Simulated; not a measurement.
**Li2O: a point defect seen from the nuclei (Cs on a Li site)**

How do the nuclei near a point defect see it? The defect is Cs on a Li site in Li2O (cell charge 0), first unrelaxed. The cell is a supercell built from a deposited structure from the Crystallography Open Database (COD). Planned: a single point, then a relaxation.

Method: DFT, PBE, plane-wave PAW, default files, scalar-relativistic.

1 further run of the same task is left out (it didn't finish).

### 1 Starting point

Symmetry: F-43m, No. 216, cubic system. Conventional cell: a = 9.220 Å, b = 9.220 Å, c = 9.220 Å, α = 90.00°, β = 90.00°, γ = 90.00°. Around Cs (site symmetry -43m) lie 4 O at 2.00 Å. Li (site symmetry 2mm) has 4 O at 2.00 Å as nearest neighbours. Li (site symmetry -43m) has 4 O at 2.00 Å as nearest neighbours. O (site symmetry 3m) is surrounded by 7 Li at 2.00 Å and 1 Cs at 2.00 Å. Around O (site symmetry 3m) lie 8 Li at 2.00 Å.

Coordinates:

```cif
data_structure
_symmetry_space_group_name_H-M 'F-43m'
_symmetry_Int_Tables_number 216
_cell_length_a 9.2200
_cell_length_b 9.2200
_cell_length_c 9.2200
_cell_angle_alpha 90.000
_cell_angle_beta 90.000
_cell_angle_gamma 90.000
_cell_volume 783.78
loop_
_atom_site_label
_atom_site_type_symbol
_atom_site_symmetry_multiplicity
_atom_site_Wyckoff_symbol
_atom_site_fract_x
_atom_site_fract_y
_atom_site_fract_z
_atom_site_occupancy
Cs1 Cs 4 a 0.50000 0.50000 0.00000 1
Li1 Li 24 g 0.75000 0.50000 0.25000 1
Li2 Li 4 b 0.50000 0.50000 0.50000 1
Li3 Li 4 d 0.75000 0.25000 0.25000 1
Li4 Li 24 f 0.00000 0.25000 0.50000 1
Li5 Li 4 c 0.75000 0.25000 0.75000 1
O1 O 16 e 0.37500 0.12500 0.37500 1
O2 O 16 e 0.37500 0.37500 0.62500 1
```

Atom 1 of the input is the impurity.

### 2 First run, atoms as given

Input file input.yaml:

```yaml
crystal:
  lattice:
    - [0.0, 4.61, 4.61]
    - [4.61, 0.0, 4.61]
    - [4.61, 4.61, 0.0]
  atoms:
    - { symbol: Cs, position: [0.125, 0.125, 0.125] }
    - { symbol: Li, position: [0.125, 0.125, 0.625] }
    - { symbol: Li, position: [0.125, 0.625, 0.125] }
    - { symbol: Li, position: [0.125, 0.625, 0.625] }
    - { symbol: Li, position: [0.625, 0.125, 0.125] }
    - { symbol: Li, position: [0.625, 0.125, 0.625] }
    - { symbol: Li, position: [0.625, 0.625, 0.125] }
    - { symbol: Li, position: [0.625, 0.625, 0.625] }
    - { symbol: Li, position: [0.375, 0.375, 0.375] }
    - { symbol: Li, position: [0.375, 0.375, 0.875] }
    - { symbol: Li, position: [0.375, 0.875, 0.375] }
    - { symbol: Li, position: [0.375, 0.875, 0.875] }
    - { symbol: Li, position: [0.875, 0.375, 0.375] }
    - { symbol: Li, position: [0.875, 0.375, 0.875] }
    - { symbol: Li, position: [0.875, 0.875, 0.375] }
    - { symbol: Li, position: [0.875, 0.875, 0.875] }
    - { symbol: O, position: [0.0, 0.0, 0.0] }
    - { symbol: O, position: [0.0, 0.0, 0.5] }
    - { symbol: O, position: [0.0, 0.5, 0.0] }
    - { symbol: O, position: [0.0, 0.5, 0.5] }
    - { symbol: O, position: [0.5, 0.0, 0.0] }
    - { symbol: O, position: [0.5, 0.0, 0.5] }
    - { symbol: O, position: [0.5, 0.5, 0.0] }
    - { symbol: O, position: [0.5, 0.5, 0.5] }
kpoints:
  mp_grid: { grid: [4, 4, 4] }
scf:
  occupations: { method: fermi_dirac, width: 0.01 }
hamiltonian:
  xc: pbe
  pseudopotentials: { kind: paw }
output:
  forces: true
  stress: true
  populations: true
  efg:
    quadrupole_moments_barn: { Cs: -0.00343, Li: -0.0401, O: -0.02558 }
    contact_densities: true
```

The run is started by

```
$ dft run input.yaml --threads 1 --pin off --max-ram 2560MiB --backend cpu --events-out ev --progress --plain --runs-dir out
```

Log:

```text
Warning: RAYON_NUM_THREADS=1 ignored (pool sized by the plan → 1); use --threads N
Cs: output.efg is read without spin–orbit coupling, which moves field gradients at and beside such atoms by some per cent and up to a factor of two; PAW files take it under magnetization.noncollinear and magnetization.spin_orbit
Engine: dft, x86_64-unknown-linux-gnu
Pseudopotentials: kind: paw
Pseudopotential: Cs, paw, valence charge 9, recommended cutoff 420 eV (normal), Cs.paw
Pseudopotential: Li, paw, valence charge 3, recommended cutoff 420 eV (normal), Li.paw
Pseudopotential: O, paw, valence charge 6, recommended cutoff 420 eV (normal), O.paw
Functional definition: PBE
  parameter kappa = 0.804
  parameter beta = 0.06672455060314922
  exchange = pbe_x(kappa = kappa, mu = beta*pi^2/3)
  correlation = pbe_c(beta = beta)
Crystal: 24 atoms, lattice volume = 195.944 Å³
Basis set: ecut = 420 eV, 3839 PW (Γ), exchange–correlation on 90×90×90 points (8 copies of the dense FFT grid, shifted against one another)
Bands: 75, of which v1, the nominal top of the filled ones, is band 51 counted from 1 (50 counted from 0)
Symmetry: 24 space group operations
Space group: F-43m (ITA 216), of the structure as read, at distance tolerance 5.8e-5 Å
k-points: 8 of 64 (time reversal used)
Non-local potential: Cs, projectors of the file, l = 0: 3, l = 1: 2, l = 2: 2, l = 3: 2
Non-local potential: Li, projectors of the file, l = 0: 3, l = 1: 2, l = 2: 1
Non-local potential: O, projectors of the file, l = 0: 2, l = 1: 2, l = 2: 1
PAW form: soft (Blöchl's): semilocal exchange-correlation on the pseudo side does not see the compensation charge
PAW one-centre angular grid: Cs, 194 points (default); XC on 64 Gauss nodes
PAW one-centre angular grid: Li, 110 points (default); XC on 64 Gauss nodes
PAW one-centre angular grid: O, 110 points (default); XC on 64 Gauss nodes
Initial density: superposition of atomic densities (neutral atoms: chi_scale 0, normalization atom), corrected by the library's trained network
Initial wavefunctions: pseudopotential atomic-orbital guess
Functional: x = pbe(κ = 0.804, μ = 0.2195149727645171), c = pbe(β = 0.06672455060314922)
SCF iter   1: F=—  HF=-13289.255839 eV  |F-HF|=—  |Δ(HF+E_count)|=         —  Δρ=1.30e-2  dr2=4.10e-1  ethr=1.77e-3  ⟨swp⟩=8.2  Hψ=3086  notcnv=0  defer=55
preconditioner: auto → Resta (q_TF=auto, 2.447 Å⁻¹)  ε∞=3.2  [insulator: Δε(μ)=2.817 eV  Ē_g=14.896 eV  σ=0.010 eV  W_gap=1.00  n_scr=58 (ndim 8)  ℏωp=22.2 eV  f_vac=0.000  D(μ)=0.00/eV (n_scr^D=0)  ε∞_Penn≈3.2]
SCF iter   2: F=—  HF=-13289.169466 eV  |F-HF|=—  |Δ(HF+E_count)|=   8.64e-2  Δρ=6.14e-3  dr2=1.19e-1  ethr=4.02e-4  ⟨swp⟩=2.0  Hψ=756  notcnv=0  defer=132
SCF iter   3: F=—  HF=-13289.144959 eV  |F-HF|=—  |Δ(HF+E_count)|=   2.45e-2  Δρ=1.20e-3  dr2=6.99e-3  ethr=1.17e-4  ⟨swp⟩=2.5  Hψ=733  notcnv=0  defer=132
SCF iter   4: F=—  HF=-13289.143139 eV  |F-HF|=—  |Δ(HF+E_count)|=   1.82e-3  Δρ=4.29e-4  dr2=6.37e-4  ethr=6.85e-6  ⟨swp⟩=2.1  Hψ=797  notcnv=0  defer=132
SCF iter   5: F=—  HF=-13289.142924 eV  |F-HF|=—  |Δ(HF+E_count)|=   2.15e-4  Δρ=1.16e-4  dr2=4.19e-5  ethr=6.24e-7  ⟨swp⟩=2.1  Hψ=714  notcnv=0  defer=132
SCF iter   6: F=—  HF=-13289.142988 eV  |F-HF|=—  |Δ(HF+E_count)|=   6.41e-5  Δρ=3.22e-5  dr2=2.23e-6  ethr=4.11e-8  ⟨swp⟩=2.0  Hψ=853  notcnv=0  defer=132
SCF iter   7: F=-13289.142989 eV  HF=-13289.142989 eV  |F-HF|=1.58e-8  |Δ(HF+E_count)|=   3.31e-7  Δρ=5.60e-6  dr2=6.74e-8  ethr=9.80e-11  ⟨swp⟩=12.4  Hψ=3545  notcnv=0
SCF 1 converged in 7 iterations: F = -13289.142989 eV  dr2 = 6.74e-8
SCF converged after 7 iterations
Free energy (F): -13289.142989 eV
Harris-Foulkes:  -13289.142989 eV  (|F-HF|=1.58e-8)
Internal energy: -13289.142989 eV  (E = F + TS)
E sigma→0 (E₀):  -13289.142989 eV
Fermi energy:    8.837436 eV
--- Per-component energies (eV) ---
  E_band       = -1183.196466
  E_kinetic    = 1952.166037
  E_local      = -4488.455371  (includes V_loc(G=0)·N_el)
  E_nonlocal   = -74.787684
  E_hartree    = 1529.722901
  E_xc         = -958.710268
  E_vxc        = -1131.578549  (∫ρ·V_xc dr)
  E_paw        = -6651.131260  (= ΣΔE_a)
  E_vpaw       = -500.000087  (= ΣTr[D̂ρ^β])
  E_aug_tail   = 0.020939  (compensation charges beyond the density's cutoff)
  E_ewald      = -4597.968283
  E_smearing   = -0.000000  (= −TS)
  E_closure    = -0.000000  (closes the sum)
  Σ components = -13289.142989   (vs F -13289.142989, Δ=0.00e0)
--- Forces (eV/Å), atoms counted from 1 ---
  atom   1  Cs     0.00000000    -0.00000000     0.00000000
  atom   2  Li    -0.00000000     0.00000000    -0.06046107
  atom   3  Li    -0.00000000    -0.06046107     0.00000000
  atom   4  Li     0.06046107     0.00000000    -0.00000000
  atom   5  Li    -0.06046107    -0.00000000    -0.00000000
  atom   6  Li    -0.00000000     0.06046107     0.00000000
  atom   7  Li    -0.00000000     0.00000000     0.06046107
  atom   8  Li    -0.00000000     0.00000000    -0.00000000
  atom   9  Li     0.00000000    -0.00000000     0.00000000
  atom  10  Li     0.00000000     0.00000000     1.17436454
  atom  11  Li     0.00000000     1.17436454     0.00000000
  atom  12  Li    -1.17436454    -0.00000000     0.00000000
  atom  13  Li     1.17436454    -0.00000000     0.00000000
  atom  14  Li     0.00000000    -1.17436454    -0.00000000
  atom  15  Li     0.00000000    -0.00000000    -1.17436454
  atom  16  Li    -0.00000000     0.00000000    -0.00000000
  atom  17  O     -5.91075323    -5.91075323    -5.91075323
  atom  18  O      5.91075323     5.91075323    -5.91075323
  atom  19  O      5.91075323    -5.91075323     5.91075323
  atom  20  O     -0.01125760     0.01125760     0.01125760
  atom  21  O     -5.91075323     5.91075323     5.91075323
  atom  22  O      0.01125760    -0.01125760     0.01125760
  atom  23  O      0.01125760     0.01125760    -0.01125760
  atom  24  O     -0.01125760    -0.01125760    -0.01125760
  max |Σ_I F_I| component: 4.20e-15 eV/Å
--- Stress (GPa, compression-positive) ---
       29.658225       0.000000      -0.000000
        0.000000      29.658225       0.000000
       -0.000000       0.000000      29.658225
  P = ⅓ Tr σ = 29.6582 GPa (296.582 kbar)
--- PAW observables at the nuclei: V_zz in 10²¹ V/m², potentials from the cell's mean, atoms counted from 1 ---
  atom   1  Cs V_zz =    +0.000000   η = 0.0000   by run symmetry: forbidden   C_q = -0.0000 MHz
            electrostatic potential = -9377.199385 V   contact ρ = 1900674.319870 e/Å³
  atom   2  Li V_zz =    +0.068494   η = 0.8578   by run symmetry: allowed   C_q = -0.0664 MHz
            electrostatic potential = -169.464359 V   contact ρ = 94.715786 e/Å³
  atom   3  Li V_zz =    +0.068494   η = 0.8578   by run symmetry: allowed   C_q = -0.0664 MHz
            electrostatic potential = -169.464359 V   contact ρ = 94.715786 e/Å³
  atom   4  Li V_zz =    +0.068494   η = 0.8578   by run symmetry: allowed   C_q = -0.0664 MHz
            electrostatic potential = -169.464359 V   contact ρ = 94.715786 e/Å³
  atom   5  Li V_zz =    +0.068494   η = 0.8578   by run symmetry: allowed   C_q = -0.0664 MHz
            electrostatic potential = -169.464359 V   contact ρ = 94.715786 e/Å³
  atom   6  Li V_zz =    +0.068494   η = 0.8578   by run symmetry: allowed   C_q = -0.0664 MHz
            electrostatic potential = -169.464359 V   contact ρ = 94.715786 e/Å³
  atom   7  Li V_zz =    +0.068494   η = 0.8578   by run symmetry: allowed   C_q = -0.0664 MHz
            electrostatic potential = -169.464359 V   contact ρ = 94.715786 e/Å³
  atom   8  Li V_zz =    +0.000000   η = 0.0000   by run symmetry: forbidden   C_q = -0.0000 MHz
            electrostatic potential = -169.482863 V   contact ρ = 94.718431 e/Å³
  atom   9  Li V_zz =    +0.000000   η = 0.0000   by run symmetry: forbidden   C_q = -0.0000 MHz
            electrostatic potential = -169.490728 V   contact ρ = 94.720445 e/Å³
  atom  10  Li V_zz =    +0.129214   η = 0.2550   by run symmetry: allowed   C_q = -0.1253 MHz
            electrostatic potential = -169.104702 V   contact ρ = 94.732948 e/Å³
  atom  11  Li V_zz =    +0.129214   η = 0.2550   by run symmetry: allowed   C_q = -0.1253 MHz
            electrostatic potential = -169.104702 V   contact ρ = 94.732948 e/Å³
  atom  12  Li V_zz =    +0.129214   η = 0.2550   by run symmetry: allowed   C_q = -0.1253 MHz
            electrostatic potential = -169.104702 V   contact ρ = 94.732948 e/Å³
  atom  13  Li V_zz =    +0.129214   η = 0.2550   by run symmetry: allowed   C_q = -0.1253 MHz
            electrostatic potential = -169.104702 V   contact ρ = 94.732948 e/Å³
  atom  14  Li V_zz =    +0.129214   η = 0.2550   by run symmetry: allowed   C_q = -0.1253 MHz
            electrostatic potential = -169.104702 V   contact ρ = 94.732948 e/Å³
  atom  15  Li V_zz =    +0.129214   η = 0.2550   by run symmetry: allowed   C_q = -0.1253 MHz
            electrostatic potential = -169.104702 V   contact ρ = 94.732948 e/Å³
  atom  16  Li V_zz =    +0.000000   η = 0.0000   by run symmetry: forbidden   C_q = -0.0000 MHz
            electrostatic potential = -170.174778 V   contact ρ = 94.812148 e/Å³
  atom  17  O  V_zz =    -2.682748   η = 0.0000   by run symmetry: allowed   C_q = +1.6593 MHz
            electrostatic potential = -622.559431 V   contact ρ = 2157.977948 e/Å³
  atom  18  O  V_zz =    -2.682748   η = 0.0000   by run symmetry: allowed   C_q = +1.6593 MHz
            electrostatic potential = -622.559431 V   contact ρ = 2157.977948 e/Å³
  atom  19  O  V_zz =    -2.682748   η = 0.0000   by run symmetry: allowed   C_q = +1.6593 MHz
            electrostatic potential = -622.559431 V   contact ρ = 2157.977948 e/Å³
  atom  20  O  V_zz =    -0.206260   η = 0.0000   by run symmetry: allowed   C_q = +0.1276 MHz
            electrostatic potential = -621.636759 V   contact ρ = 2155.118353 e/Å³
  atom  21  O  V_zz =    -2.682748   η = 0.0000   by run symmetry: allowed   C_q = +1.6593 MHz
            electrostatic potential = -622.559431 V   contact ρ = 2157.977948 e/Å³
  atom  22  O  V_zz =    -0.206260   η = 0.0000   by run symmetry: allowed   C_q = +0.1276 MHz
            electrostatic potential = -621.636759 V   contact ρ = 2155.118353 e/Å³
  atom  23  O  V_zz =    -0.206260   η = 0.0000   by run symmetry: allowed   C_q = +0.1276 MHz
            electrostatic potential = -621.636759 V   contact ρ = 2155.118353 e/Å³
  atom  24  O  V_zz =    -0.206260   η = 0.0000   by run symmetry: allowed   C_q = +0.1276 MHz
            electrostatic potential = -621.636759 V   contact ρ = 2155.118353 e/Å³
--- Band table (eV; the first three rows and the last of 8) ---
  k-point 0: bands = ["-38.5828", "-38.5306", "-38.5306", "-38.5299", "-38.5299", "-38.5299", "-38.1786", "-38.1337", "-38.1337", "-38.1337", "-38.1209", "-38.1209", "-38.1028", "-38.0475", "-37.4989", "-15.5983", "-11.7152", "-11.7152", "-11.7152", "-10.7494", "-10.6122", "-10.6122", "-10.6122", "-8.6570", "-1.7587", "-1.7587", "-1.7587", "1.9873", "1.9873", "1.9873", "2.3245", "2.5572", "2.5572", "2.9019", "2.9019", "2.9019", "3.5240", "3.5240", "3.5240", "3.8829", "3.8829", "3.9668", "3.9668", "3.9668", "4.3786", "4.3786", "4.3786", "4.5817", "6.3267", "6.3267", "6.3267", "10.2624", "10.8133", "10.8133", "10.8133", "13.2726", "13.4273", "13.4273", "13.4273", "14.1643", "14.1643", "14.5886", "14.5886", "14.5886", "15.9192", "16.2111", "16.2111", "16.2111", "16.2317", "16.2317", "16.2317", "17.6599", "17.6599", "17.6599", "17.9565"]
  k-point 1: bands = ["-38.5754", "-38.5377", "-38.5310", "-38.5310", "-38.5296", "-38.5296", "-38.1802", "-38.1324", "-38.1318", "-38.1318", "-38.1227", "-38.1227", "-38.1021", "-38.0474", "-37.4990", "-15.5990", "-11.7306", "-11.7145", "-11.7145", "-10.7347", "-10.6269", "-10.6117", "-10.6117", "-8.6169", "-1.7917", "-1.7379", "-1.7379", "2.0387", "2.0438", "2.0438", "2.4893", "2.5319", "2.5319", "2.8504", "2.8504", "3.0106", "3.2242", "3.4712", "3.4712", "3.7535", "3.7535", "3.8248", "3.9160", "3.9160", "3.9382", "4.3246", "4.3246", "4.8755", "6.6345", "6.6738", "6.6738", "10.5164", "10.9625", "11.0107", "11.0107", "12.3818", "12.8747", "12.8747", "13.1388", "14.5729", "14.5729", "14.8619", "14.8619", "15.1201", "16.1836", "16.4020", "16.4020", "16.5036", "16.7497", "16.7705", "16.7705", "17.1789", "17.2072", "17.2072", "17.5408"]
  k-point 2: bands = ["-38.5599", "-38.5535", "-38.5312", "-38.5312", "-38.5294", "-38.5294", "-38.1818", "-38.1313", "-38.1272", "-38.1272", "-38.1272", "-38.1272", "-38.1014", "-38.0474", "-37.4990", "-15.5998", "-11.7457", "-11.7137", "-11.7137", "-10.7148", "-10.6468", "-10.6112", "-10.6112", "-8.5766", "-1.8304", "-1.7164", "-1.7164", "2.0932", "2.0932", "2.3535", "2.4397", "2.4397", "2.4433", "2.9552", "2.9552", "3.1753", "3.1781", "3.3185", "3.3922", "3.3922", "3.5469", "3.5469", "3.6244", "3.9248", "3.9248", "4.2529", "4.2529", "5.0425", "6.9920", "7.0199", "7.0199", "11.0652", "11.2334", "11.2334", "11.2592", "11.3529", "12.4442", "12.4442", "12.7051", "14.8466", "14.8466", "15.5820", "15.5820", "15.7235", "16.0360", "16.0360", "16.0717", "16.7177", "16.7177", "16.7209", "16.9093", "17.1899", "17.1899", "17.4677", "17.5757"]
  k-point 7: bands = ["-38.5530", "-38.5474", "-38.5417", "-38.5414", "-38.5262", "-38.5251", "-38.1841", "-38.1346", "-38.1289", "-38.1278", "-38.1243", "-38.1220", "-38.1004", "-38.0485", "-37.4990", "-15.6002", "-11.7548", "-11.7137", "-11.7133", "-10.6828", "-10.6822", "-10.6101", "-10.6087", "-8.5494", "-1.9071", "-1.6907", "-1.6655", "2.2483", "2.2725", "2.2981", "2.3019", "2.5597", "2.7146", "2.8622", "2.9261", "2.9307", "3.0341", "3.1778", "3.2977", "3.4884", "3.4941", "3.5983", "3.6044", "3.8244", "3.8627", "4.0305", "4.0547", "5.3742", "6.7466", "7.2856", "7.3867", "11.2450", "11.3801", "11.4898", "11.5882", "11.9479", "12.0908", "12.2579", "12.5244", "14.6765", "14.9167", "14.9713", "15.0849", "15.1112", "15.4234", "16.3581", "16.3935", "16.4066", "16.8368", "17.0618", "17.5290", "17.5294", "17.7283", "17.7581", "17.8102"]
--- Löwdin populations: 24 sites ---
  site symbol       q [e]
     0     Cs      7.4706
     1     Li      2.2895
     2     Li      2.2895
     3     Li      2.2895
     4     Li      2.2895
     5     Li      2.2895
     6     Li      2.2895
     7     Li      2.2721
     8     Li      2.2851
     9     Li      2.2895
    10     Li      2.2895
    11     Li      2.2895
    12     Li      2.2895
    13     Li      2.2895
    14     Li      2.2895
    15     Li      2.3114
    16      O      7.2968
    17      O      7.2968
    18      O      7.2968
    19      O      7.2763
    20      O      7.2968
    21      O      7.2763
    22      O      7.2763
    23      O      7.2763
  spilling = 0.018573 (of n_electrons = 102.000000)
```

Run time: 11 s. Hardware: 1 thread of Intel Xeon 6975P-C (Granite Rapids), shared host; peak memory 0.54 GiB.

State: gap on the mesh 2.87 eV, largest force 10.238 eV/Å, pressure 29.7 GPa.

Site by site (atoms counted from 1):

```csv
site,atoms,distance from the defect (Å),V_zz (10²¹ V/m²),η,C_Q (MHz)
Cs,1,0.00,0.00,–,0 (¹³³Cs)
O17,"17, 18, 19, 21",2.00,-2.68,0.00,1.66 (¹⁷O)
Li10,"10, 11, 12, 13, …",2.31,0.13,0.26,-0.125 (⁷Li)
Li2,"2, 3, 4, 5, …",3.26,0.068,0.86,-0.066 (⁷Li)
O20,"20, 22, 23, 24",3.82,-0.21,0.00,0.128 (¹⁷O)
Li9,9,3.99,0.00,–,0 (⁷Li)
Li16,16,3.99,0.00,–,0 (⁷Li)
Li8,8,4.61,0.00,–,0 (⁷Li)
```

Conventions: |V_zz| ≥ |V_yy| ≥ |V_xx|, η = (V_xx − V_yy)/V_zz, C_Q = eQV_zz/h. Nuclear quadrupole moments: year-2017 set (Pyykkö).

Direction of the V_zz axis (Cartesian unit vector):

```csv
site,atom,x,y,z
Li2,2,0.71,0.71,0.00
Li10,10,0.00,0.00,1.00
O17,17,0.58,0.58,0.58
O20,20,0.58,-0.58,-0.58
```

(Part 1 of 2 ends here.)
